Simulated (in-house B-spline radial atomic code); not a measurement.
# Mt³¹⁺: ionisation energy by several methods

Aim: the ionisation energy of Mt³¹⁺ by several methods, each as the difference of two self-consistent energies (Mt³¹⁺ and the next ion, [Xe] 4f14 5d9).

Program: in-house B-spline radial atomic code version 1. Level of theory: scalar-relativistic (X2C), several functionals, spin-polarised; spherical all-electron atom at the radial basis limit. These are calculated values, not measurements, unless marked.

## Step 1: Starting point

```
element       : meitnerium (Z = 109)
charge        : +31
electrons     : 78
configuration : [Xe] 4f14 5d10
nucleus       : Fermi, rms radius 6.020 fm
```

Outer shells as boxes (Hund's rule):

[Xe] 4f14 5d10
```
[Xe] core
4f [↑↓][↑↓][↑↓][↑↓][↑↓][↑↓][↑↓]
5d [↑↓][↑↓][↑↓][↑↓][↑↓]
```

Where spins are not typed, each open shell is filled with up spins first.

## Step 2: LDA (VWN5)

Settings of the run:

```ini
Z = 109
electrons = 78.0
configuration = [Xe] 4f14 5d10
hamiltonian = x2c
method = lda,vwn
spin_polarised = True
nucleus = fermi
rms_radius = 6.019619753085271
mass_number = 277
atomic_mass = 277.153525
speed_of_light = 137.035999084
```

Results of the run (chosen fields of its result record, rounded):

```text
{
  "status": "converged",
  "scf [iteration, energy, orbital gradient]": [
    [1, -43116.1246265, 5.29],
    [2, -43236.178273, 2.32],
    [3, -43262.361937, 0.632],
    [4, -43264.4783789, 0.181],
    [5, -43264.6137619, 0.0796],
    [6, -43264.6504119, 0.00576],
    [7, -43264.6505057, 7.03e-05],
    [8, -43264.6505058, 4.84e-06],
    [9, -43264.6505058, 3.64e-08]
  ],
  "energy [hartree]": {"total": -43264.6505058, "kinetic": 60099.0016487, "nuclear": -115725.92053, "coulomb": 12977.8907554, "xc": -615.622379461},
  "orbitals [hartree, bohr; up spins, the down spins are equal]": [
    ["name", "occ", "eps", "<r>", "<r^2>", "<1/r>", "r_max"],
    ["1s up", 1.0, -6545.8828, 0.0092985, 0.00013067, 215.01, 0.0045261],
    ["2s up", 1.0, -1339.8438, 0.042149, 0.0021862, 53.406, 0.035944],
    ["2p up", 3.0, -1050.6325, 0.041893, 0.0021799, 31.553, 0.03185],
    ["3s up", 1.0, -380.4891, 0.11202, 0.01455, 18.022, 0.10453],
    ["3p up", 3.0, -302.71618, 0.11978, 0.016793, 12.366, 0.11091],
    ["3d up", 5.0, -246.29443, 0.11176, 0.014594, 10.716, 0.092308],
    ["4s up", 1.0, -129.70323, 0.23999, 0.065266, 7.4811, 0.23141],
    ["4p up", 3.0, -104.18966, 0.26467, 0.07974, 5.5732, 0.25425],
    ["4d up", 5.0, -82.972916, 0.27485, 0.086836, 4.8576, 0.25844],
    ["5s up", 1.0, -55.018337, 0.4655, 0.24217, 3.4768, 0.45724],
    ["5p up", 3.0, -45.983634, 0.52005, 0.30282, 2.7484, 0.51085],
    ["4f up", 7.0, -63.989029, 0.26062, 0.078172, 4.4863, 0.21706],
    ["5d up", 5.0, -37.796756, 0.5686, 0.36395, 2.3885, 0.55515]
  ],
  "sum_r [bohr^k]": {"-1": 1150.667, "1": 20.61713, "2": 8.80595},
  "ionisation_energy [hartree]": 38.5138286
}
```

It took 0.23 s on 1 thread, shared host.

The run also solves the next ion with the same method; the record keeps the difference, ionisation_energy.

## Step 3: BLYP, a GGA

Settings: those of step 2 with these lines changed.

```diff
@@ -4,3 +4,3 @@
 hamiltonian = x2c
-method = lda,vwn
+method = b88,lyp
 spin_polarised = True
```

Results of the run:

```text
{
  "status": "converged",
  "iterations": 9,
  "energy [hartree]": {"total": -43292.6682009, "kinetic": 60191.0660696, "nuclear": -115819.964833, "coulomb": 12980.1724963, "xc": -643.941934063},
  "orbitals [hartree, bohr; up spins, the down spins are equal]": [
    ["name", "occ", "eps", "<r>"],
    ["1s up", 1.0, -6552.5864, 0.0092877],
    ["2s up", 1.0, -1341.1674, 0.042111],
    ["2p up", 3.0, -1050.9049, 0.041881],
    ["3s up", 1.0, -380.82082, 0.11193],
    ["3p up", 3.0, -302.76713, 0.11974],
    ["3d up", 5.0, -246.28261, 0.11174],
    ["4s up", 1.0, -129.80813, 0.23983],
    ["4p up", 3.0, -104.21333, 0.26452],
    ["4d up", 5.0, -82.960323, 0.27474],
    ["5s up", 1.0, -55.009629, 0.46558],
    ["5p up", 3.0, -45.971692, 0.52011],
    ["4f up", 7.0, -63.953389, 0.2606],
    ["5d up", 5.0, -37.778835, 0.56872]
  ],
  "sum_r [bohr^k]": {"-1": 1151.808, "1": 20.61551, "2": 8.805485},
  "ionisation_energy [hartree]": 38.4935044
}
```

Wall time 0.24 s (1 thread, shared host).

## Step 4: AM05, a GGA

Settings: those of step 3 with these lines changed.

```diff
@@ -4,3 +4,3 @@
 hamiltonian = x2c
-method = b88,lyp
+method = am05
 spin_polarised = True
```

Results of the run:

```text
{
  "status": "converged",
  "iterations": 9,
  "energy [hartree]": {"total": -43267.622851, "kinetic": 60115.347257, "nuclear": -115742.599571, "coulomb": 12978.2686147, "xc": -618.639151237},
  "orbitals [hartree, bohr; up spins, the down spins are equal]": [
    ["name", "occ", "eps", "<r>"],
    ["1s up", 1.0, -6546.37, 0.0092966],
    ["2s up", 1.0, -1339.9997, 0.042143],
    ["2p up", 3.0, -1050.5528, 0.041895],
    ["3s up", 1.0, -380.52703, 0.11201],
    ["3p up", 3.0, -302.69021, 0.11978],
    ["3d up", 5.0, -246.27552, 0.11176],
    ["4s up", 1.0, -129.71306, 0.23997],
    ["4p up", 3.0, -104.17996, 0.26466],
    ["4d up", 5.0, -82.962329, 0.27483],
    ["5s up", 1.0, -55.015275, 0.4656],
    ["5p up", 3.0, -45.982354, 0.52006],
    ["4f up", 7.0, -63.977469, 0.26062],
    ["5d up", 5.0, -37.794836, 0.56836]
  ],
  "sum_r [bohr^k]": {"-1": 1150.889, "1": 20.61454, "2": 8.80197},
  "ionisation_energy [hartree]": 38.5113436
}
```

Run time: 0.25 s. Hardware: 1 thread, shared host.

## Step 5: The ladder

| method | rung | total energy (hartree) | ΔSCF (eV) | −ε highest (eV) | ΔSCF less tabulated (eV) |
| --- | --- | --- | --- | --- | --- |
| LDA (VWN5) | LDA | -43264.6505 | 1048.01 | 1028.50 (5d up) | +13.01 |
| BLYP | GGA | -43292.6682 | 1047.46 | 1028.01 (5d up) | +12.46 |
| AM05 | GGA | -43267.6229 | 1047.95 | 1028.45 (5d up) | +12.95 |

**Reading.** Against the tabulated ionisation energy, 1035 ± 4 eV (tabulated theoretical; NIST Atomic Spectra Database), the best here is BLYP (+12.46 eV) and the worst LDA (VWN5) (+13.01 eV, or 1.3 %). All methods miss on the same side by much the same amount, which points to something that they share. Relativistic terms that these runs lack can be as large as the gaps between close methods, so the nearest may be so by luck. Spin-orbit coupling is left out. Open shells are averaged (over orientations, and over spins where the run is restricted), while tables refer to the lowest levels.

Members of this set that are not shown: 4 used exact exchange with fractional occupations of an open shell, which is unsound here.

What each method cost (CPU seconds, one thread, shared host; runs marked * also made radial tables):

| method | CPU time | miss (eV) |
| --- | --- | --- |
| LDA (VWN5) | 0.23 s | +13.01 |
| BLYP | 0.24 s | +12.46 |
| AM05 | 0.25 s | +12.95 |
